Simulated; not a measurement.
# Al₂Cu: a line through an energy map

Aim: follow the energy of Al₂Cu (Fm-3m, No. 225; 3 atoms in the cell) along one coordinate, lattice constant c, with the other held at lattice constant a (and b) = 5.802 Å.

Method: DFT LDA, scalar-relativistic, plane waves, PAW.

17 further runs of the same task are left out: 17 set aside as unsound or not needed. Runs told in other sessions of the task aren't counted.

## 1. Starting point

It takes space group Fm-3m (No. 225, cubic). Conventional cell: a = 5.670 Å, b = 5.670 Å, c = 5.670 Å, α = 90.00°, β = 90.00°, γ = 90.00°. Al (site symmetry -43m) has 4 Cu at 2.46 Å in its first shell of neighbours. Cu (site symmetry m-3m) is surrounded by 8 Al at 2.46 Å.

Structure file:

```
Al Cu
1.0
    -2.00467    2.00467    2.83511
     2.00467   -2.00467    2.83511
     2.00467    2.00467   -2.83511
Al Cu
2 1
Direct
  0.75000 0.25000 0.50000
  0.25000 0.75000 0.50000
  0.50000 0.50000 0.00000
```

It goes back to an entry of the Materials Project, which need not be the stable form.

It is the result of an earlier relaxation at this level (volume 15.19 Å³/atom; gap on the mesh: none (metal)).

## 2. Plan of the line

The energy is mapped over the lattice constants a and c of the conventional cell.

- lattice constant a (and b): 7 values from 5.273 to 6.067 Å
- lattice constant c: 7 values from 5.387 to 5.954 Å

Nothing else is relaxed (symmetry fixes all fractional coordinates). Energies count from the relaxed crystal. Points are written as (first, second).

## 3. The run at (5.802 Å, 5.387 Å)

Contents of input.yaml:

```yaml
crystal:
  lattice:
    - [-2.0514581936, 2.0514581936, 2.69335]
    - [2.0514581936, -2.0514581936, 2.69335]
    - [2.0514581936, 2.0514581936, -2.69335]
  atoms:
    - { symbol: Al, position: [0.75, 0.25, 0.5] }
    - { symbol: Al, position: [0.25, 0.75, 0.5] }
    - { symbol: Cu, position: [0.5, 0.5, 0.0] }
basis:
  ecutwfc: 520.0
kpoints:
  mp_grid: { grid: [14, 14, 14] }
hamiltonian:
  xc: lda
  pseudopotentials: { kind: paw, paw: { folder: soft_1 } }
scf:
  occupations: { method: gaussian, width: 0.15 }
output:
  forces: true
  stress: true
  eigenvalues: true
```

Launch:

```
$ dft run input.yaml --threads 2 --pin off --max-ram 4096MiB --backend cpu --events-out ev --progress --plain --runs-dir out
```

The program printed, shortened:

```text
Warning: <dir> the record states the generating functional pbe (its physics header spells it `PBE`), which answers neither for hamiltonian.xc's functional nor for the lda family's — results may be inconsistent (PPs are generated against a specific XC)
[...]
Warning: RAYON_NUM_THREADS=2 ignored (pool sized by the plan → 2); use --threads N
[...]
Pseudopotentials: kind: paw
Pseudopotential: Al, paw, valence charge 3, recommended cutoff 420 eV (normal), <dir>
Pseudopotential: Cu, paw, valence charge 19, recommended cutoff 420 eV (normal), <dir>
Functional definition: SPW92
[...]
Crystal: 3 atoms, lattice volume = 45.340 Å³
Basis set: ecut = 520 eV, 1219 PW (Γ)
Bands: 17, of which v1, the nominal top of the filled ones, is band 13 counted from 1 (12 counted from 0)
Symmetry: 16 space group operations
Space group: I4/mmm (ITA 139), of the structure as read, at distance tolerance 3.6e-5 Å
k-points: 244 of 2744
[...]
SCF iter   1: F=—  HF=-7585.892780 eV  |F-HF|=—  |Δ(HF+E_count)|=         —  Δρ=3.48e-1  dr2=3.68e1  ethr=3.10e-3  ⟨swp⟩=5.3  Hψ=20554  notcnv=0
[...]
SCF iter   9: F=-7582.056039 eV  HF=-7582.056039 eV  |F-HF|=2.85e-8  |Δ(HF+E_count)|=   3.46e-8  Δρ=6.93e-6  dr2=3.93e-8  ethr=4.00e-10  ⟨swp⟩=6.1  Hψ=18846  notcnv=0
[...]
SCF converged after 9 iterations
Free energy (F): -7582.056039 eV
[...]
E sigma→0 (E₀):  -7582.050815 eV
Entropy (-TS):   -0.010447 eV (-3.482 meV/atom)
Fermi energy:    9.520087 eV
[...]
--- Forces (eV/Å), atoms counted from 1 ---
  atom   1  Al    -0.00000000    -0.00000000     0.00000000
  atom   2  Al    -0.00000000     0.00000000     0.00000000
  atom   3  Cu    -0.00000000     0.00000000    -0.00000000
[...]
--- Stress (GPa, compression-positive) ---
       -2.201239       0.000000      -0.000000
        0.000000      -2.201239       0.000000
        0.000000       0.000000       7.298961
  P = ⅓ Tr σ = 0.9655 GPa (9.655 kbar)
--- Band table (eV; the first three rows and the last of 244) ---
  k-point 0: bands = ["-103.6554", "-61.4628", "-61.4628", "-61.4211", "-0.9956", "4.7021", "4.7829", "4.7829", "5.2832", "5.4110", "12.0651", "12.2560", "12.2560", "12.7881", "12.9185", "12.9185", "14.1301"]
[...]
```

Wall time 14 s (2 threads of Arm Neoverse N1, shared host); peak memory 0.46 GiB.

On the map this point reads 21 meV/atom.

## 4. Grid point (5.802 Å, 5.481 Å)

Changes to input.yaml since step 3:

```diff
@@ -2,5 +2,5 @@
   lattice:
-    - [-2.0514581936, 2.0514581936, 2.69335]
-    - [2.0514581936, -2.0514581936, 2.69335]
-    - [2.0514581936, 2.0514581936, -2.69335]
+    - [-2.0514581936, 2.0514581936, 2.7406]
+    - [2.0514581936, -2.0514581936, 2.7406]
+    - [2.0514581936, 2.0514581936, -2.7406]
   atoms:
```

Launch:

```
$ dft run input.yaml --threads 2 --pin off --max-ram 4096MiB --backend cpu --events-out ev --progress --plain --runs-dir out
```

The program printed, shortened:

```text
[...]
SCF converged after 9 iterations
Free energy (F): -7582.082313 eV
[...]
E sigma→0 (E₀):  -7582.077156 eV
Entropy (-TS):   -0.010313 eV (-3.438 meV/atom)
Fermi energy:    9.305098 eV
[...]
--- Forces (eV/Å), atoms counted from 1 ---
  atom   1  Al     0.00000000     0.00000000     0.00000000
  atom   2  Al     0.00000000     0.00000000     0.00000000
  atom   3  Cu    -0.00000000    -0.00000000     0.00000000
[...]
--- Stress (GPa, compression-positive) ---
       -3.336576       0.000000       0.000000
        0.000000      -3.336576      -0.000000
        0.000000       0.000000       3.376856
  P = ⅓ Tr σ = -1.0988 GPa (-10.988 kbar)
--- Band table (eV; the first three rows and the last of 244) ---
  k-point 0: bands = ["-103.8228", "-61.6268", "-61.6268", "-61.5951", "-1.0997", "4.5612", "4.6223", "4.6223", "5.1396", "5.2355", "11.9188", "12.0715", "12.0715", "12.4818", "12.5670", "12.5670", "13.7108"]
[...]
```

Run time: 16 s. Hardware: 2 threads of Arm Neoverse N1, shared host; peak memory 0.47 GiB.

That is 13 meV/atom from the zero.

## 5. Point (5.802 Å, 5.576 Å)

Changes to input.yaml since step 4:

```diff
@@ -2,5 +2,5 @@
   lattice:
-    - [-2.0514581936, 2.0514581936, 2.7406]
-    - [2.0514581936, -2.0514581936, 2.7406]
-    - [2.0514581936, 2.0514581936, -2.7406]
+    - [-2.0514581936, 2.0514581936, 2.78785]
+    - [2.0514581936, -2.0514581936, 2.78785]
+    - [2.0514581936, 2.0514581936, -2.78785]
   atoms:
```

Launch:

```
$ dft run input.yaml --threads 2 --pin off --max-ram 4096MiB --backend cpu --events-out ev --progress --plain --runs-dir out
```

The program printed, shortened:

```text
Warning: <dir> the record states the generating functional pbe (its physics header spells it `PBE`), which answers neither for hamiltonian.xc's functional nor for the lda family's — results may be inconsistent (PPs are generated against a specific XC)
[...]
Warning: RAYON_NUM_THREADS=2 ignored (pool sized by the plan → 2); use --threads N
[...]
Pseudopotentials: kind: paw
Pseudopotential: Al, paw, valence charge 3, recommended cutoff 420 eV (normal), <dir>
Pseudopotential: Cu, paw, valence charge 19, recommended cutoff 420 eV (normal), <dir>
Functional definition: SPW92
[...]
Crystal: 3 atoms, lattice volume = 46.930 Å³
Basis set: ecut = 520 eV, 1267 PW (Γ)
Bands: 17, of which v1, the nominal top of the filled ones, is band 13 counted from 1 (12 counted from 0)
Symmetry: 16 space group operations
Space group: I4/mmm (ITA 139), of the structure as read, at distance tolerance 3.6e-5 Å
k-points: 244 of 2744
[...]
SCF iter   1: F=—  HF=-7585.818196 eV  |F-HF|=—  |Δ(HF+E_count)|=         —  Δρ=3.41e-1  dr2=3.67e1  ethr=3.10e-3  ⟨swp⟩=5.2  Hψ=20444  notcnv=0
[...]
SCF iter   9: F=-7582.090421 eV  HF=-7582.090421 eV  |F-HF|=3.84e-8  |Δ(HF+E_count)|=   4.02e-8  Δρ=7.23e-6  dr2=4.70e-8  ethr=4.00e-10  ⟨swp⟩=6.3  Hψ=20228  notcnv=0
[...]
SCF converged after 9 iterations
Free energy (F): -7582.090421 eV
[...]
E sigma→0 (E₀):  -7582.085278 eV
Entropy (-TS):   -0.010286 eV (-3.429 meV/atom)
Fermi energy:    9.095021 eV
[...]
--- Forces (eV/Å), atoms counted from 1 ---
  atom   1  Al     0.00000000     0.00000000     0.00000000
  atom   2  Al     0.00000000    -0.00000000     0.00000000
  atom   3  Cu    -0.00000000     0.00000000     0.00000000
[...]
--- Stress (GPa, compression-positive) ---
       -4.390893      -0.000000       0.000000
       -0.000000      -4.390893      -0.000000
        0.000000       0.000000      -0.037063
  P = ⅓ Tr σ = -2.9396 GPa (-29.396 kbar)
--- Band table (eV; the first three rows and the last of 244) ---
  k-point 0: bands = ["-103.9836", "-61.7843", "-61.7843", "-61.7624", "-1.2005", "4.4268", "4.4689", "4.4689", "5.0012", "5.0669", "11.7794", "11.8950", "11.8950", "12.1849", "12.2292", "12.2292", "13.3080"]
[...]
```

Run time: 16 s. Hardware: 2 threads of Arm Neoverse N1, shared host; peak memory 0.47 GiB.

That is 10 meV/atom from the zero.

## 6. Point (5.802 Å, 5.670 Å)

Changes to input.yaml since step 5:

```diff
@@ -2,5 +2,5 @@
   lattice:
-    - [-2.0514581936, 2.0514581936, 2.78785]
-    - [2.0514581936, -2.0514581936, 2.78785]
-    - [2.0514581936, 2.0514581936, -2.78785]
+    - [-2.0514581936, 2.0514581936, 2.8351068677]
+    - [2.0514581936, -2.0514581936, 2.8351068677]
+    - [2.0514581936, 2.0514581936, -2.8351068677]
   atoms:
```

Launch:

```
$ dft run input.yaml --threads 2 --pin off --max-ram 4096MiB --backend cpu --events-out ev --progress --plain --runs-dir out
```

The program printed, shortened:

```text
[...]
SCF converged after 9 iterations
Free energy (F): -7582.082588 eV
[...]
E sigma→0 (E₀):  -7582.077366 eV
Entropy (-TS):   -0.010443 eV (-3.481 meV/atom)
Fermi energy:    8.894195 eV
[...]
--- Forces (eV/Å), atoms counted from 1 ---
  atom   1  Al    -0.00000000    -0.00000000     0.00000000
  atom   2  Al    -0.00000000    -0.00000000     0.00000000
  atom   3  Cu    -0.00000000     0.00000000     0.00000000
[...]
--- Stress (GPa, compression-positive) ---
       -5.347233      -0.000000       0.000000
       -0.000000      -5.347233       0.000000
       -0.000000       0.000000      -3.055142
  P = ⅓ Tr σ = -4.5832 GPa (-45.832 kbar)
--- Band table (eV; the first three rows and the last of 244) ---
  k-point 0: bands = ["-104.1384", "-61.9359", "-61.9359", "-61.9236", "-1.2983", "4.2981", "4.3220", "4.3220", "4.8675", "4.9045", "11.6462", "11.7262", "11.7262", "11.8958", "11.9042", "11.9042", "12.9212"]
[...]
```

Wall time 15 s (2 threads of Arm Neoverse N1, shared host); peak memory 0.48 GiB.

Energy on the map's scale: 12 meV/atom.

## 7. Grid point (5.802 Å, 5.765 Å)

Changes to input.yaml since step 6:

```diff
@@ -2,5 +2,5 @@
   lattice:
-    - [-2.0514581936, 2.0514581936, 2.8351068677]
-    - [2.0514581936, -2.0514581936, 2.8351068677]
-    - [2.0514581936, 2.0514581936, -2.8351068677]
+    - [-2.0514581936, 2.0514581936, 2.88235]
+    - [2.0514581936, -2.0514581936, 2.88235]
+    - [2.0514581936, 2.0514581936, -2.88235]
   atoms:
@@ -22 +22,5 @@
   eigenvalues: true
+  write_density: true
+  write_potential: true
+  elf: true
+  volumetric_format: npy
```

Launch:

```
$ dft run input.yaml --threads 2 --pin off --max-ram 4096MiB --backend cpu --events-out ev --progress --plain --runs-dir out
```

The program printed, shortened:

```text
Warning: <dir> the record states the generating functional pbe (its physics header spells it `PBE`), which answers neither for hamiltonian.xc's functional nor for the lda family's — results may be inconsistent (PPs are generated against a specific XC)
[...]
Warning: RAYON_NUM_THREADS=2 ignored (pool sized by the plan → 2); use --threads N
[...]
Pseudopotentials: kind: paw
Pseudopotential: Al, paw, valence charge 3, recommended cutoff 420 eV (normal), <dir>
Pseudopotential: Cu, paw, valence charge 19, recommended cutoff 420 eV (normal), <dir>
Functional definition: SPW92
[...]
Crystal: 3 atoms, lattice volume = 48.521 Å³
Basis set: ecut = 520 eV, 1323 PW (Γ)
Bands: 17, of which v1, the nominal top of the filled ones, is band 13 counted from 1 (12 counted from 0)
Symmetry: 16 space group operations
Space group: I4/mmm (ITA 139), of the structure as read, at distance tolerance 3.6e-5 Å
k-points: 244 of 2744
[...]
SCF iter   1: F=—  HF=-7585.694704 eV  |F-HF|=—  |Δ(HF+E_count)|=         —  Δρ=3.34e-1  dr2=3.67e1  ethr=3.10e-3  ⟨swp⟩=5.2  Hψ=20417  notcnv=0
[...]
SCF iter   9: F=-7582.060787 eV  HF=-7582.060787 eV  |F-HF|=5.69e-8  |Δ(HF+E_count)|=   2.34e-8  Δρ=7.96e-6  dr2=5.92e-8  ethr=4.00e-10  ⟨swp⟩=9.9  Hψ=29157  notcnv=0
[...]
SCF converged after 9 iterations
Free energy (F): -7582.060787 eV
[...]
E sigma→0 (E₀):  -7582.055296 eV
Entropy (-TS):   -0.010982 eV (-3.661 meV/atom)
Fermi energy:    8.698991 eV
[...]
--- Forces (eV/Å), atoms counted from 1 ---
  atom   1  Al     0.00000000    -0.00000000     0.00000000
  atom   2  Al     0.00000000    -0.00000000     0.00000000
  atom   3  Cu    -0.00000000    -0.00000000     0.00000000
[...]
--- Stress (GPa, compression-positive) ---
       -6.237372       0.000000       0.000000
        0.000000      -6.237372      -0.000000
        0.000000      -0.000000      -5.656564
  P = ⅓ Tr σ = -6.0438 GPa (-60.438 kbar)
--- Band table (eV; the first three rows and the last of 244) ---
  k-point 0: bands = ["-104.2875", "-62.0822", "-62.0822", "-62.0788", "-1.3933", "4.1747", "4.1813", "4.1813", "4.7380", "4.7482", "11.5190", "11.5648", "11.5648", "11.5913", "11.5913", "11.6134", "12.5498"]
[...]
```

Run time: 21 s. Hardware: 2 threads of Arm Neoverse N1, shared host; peak memory 0.48 GiB.

Axes a, b and c in the maps are those of this run's conventional cell (a, b, c = 4.103, 4.103, 5.765 Å).

Density in a lattice plane of the grid's cell (edges 4.10 and 5.76 Å, at 0.000 of the third edge), which holds Al and Cu.

Ten even steps from '0' (0.03 e/Å³) to '9' (64.75 e/Å³):
```
000000000000000000
000000000000000000
000000000000000000
000000000000000000
000000000000000000
000000000000000000
000000000000000000
000000000000000000
531000000000000013
972000000000000027
531000000000000013
000000000000000000
000000000000000000
000000000000000000
000000000000000000
000000000000000000
000000000000000000
000000000000000000
000000000000000000
000000000000000000
```
Columns run along the first of these edges and rows up along the second, over one cell in 18 and 20 even steps from the bottom left corner. Atoms in the plane (fractional): Al at (0.50, 0.75), Al at (0.50, 0.25), Cu at (0.00, 0.50).

ELF in the same plane.

Values, 12 rows by 8 columns:
```
0.05 0.09 0.27 0.50 0.59 0.50 0.27 0.09
0.18 0.26 0.38 0.18 0.05 0.17 0.38 0.26
0.32 0.43 0.58 0.10 0.73 0.10 0.58 0.43
0.19 0.27 0.63 0.45 0.05 0.45 0.63 0.27
0.23 0.16 0.37 0.67 0.59 0.67 0.37 0.16
0.81 0.20 0.25 0.58 0.64 0.58 0.25 0.20
0.23 0.16 0.37 0.67 0.59 0.67 0.37 0.16
0.19 0.27 0.63 0.45 0.05 0.45 0.63 0.27
0.32 0.43 0.58 0.10 0.73 0.10 0.58 0.43
0.18 0.26 0.38 0.17 0.05 0.18 0.38 0.26
0.05 0.09 0.27 0.50 0.59 0.50 0.27 0.09
0.02 0.05 0.22 0.51 0.64 0.51 0.22 0.05
```
Columns run along the first of these edges and rows up along the second, over one cell in 8 and 12 even steps from the bottom left corner. Atoms in the plane (fractional): Al at (0.50, 0.75), Al at (0.50, 0.25), Cu at (0.00, 0.50).

Both are smooth fields of the valence electrons: close to the nuclei they are not physical.

Maxima of ELF outside the ion cores: 0.71 on the Al–Cu line, 1.0 Å from Al.

That is 20 meV/atom from the zero.

(Continued in part 2 of 2.)
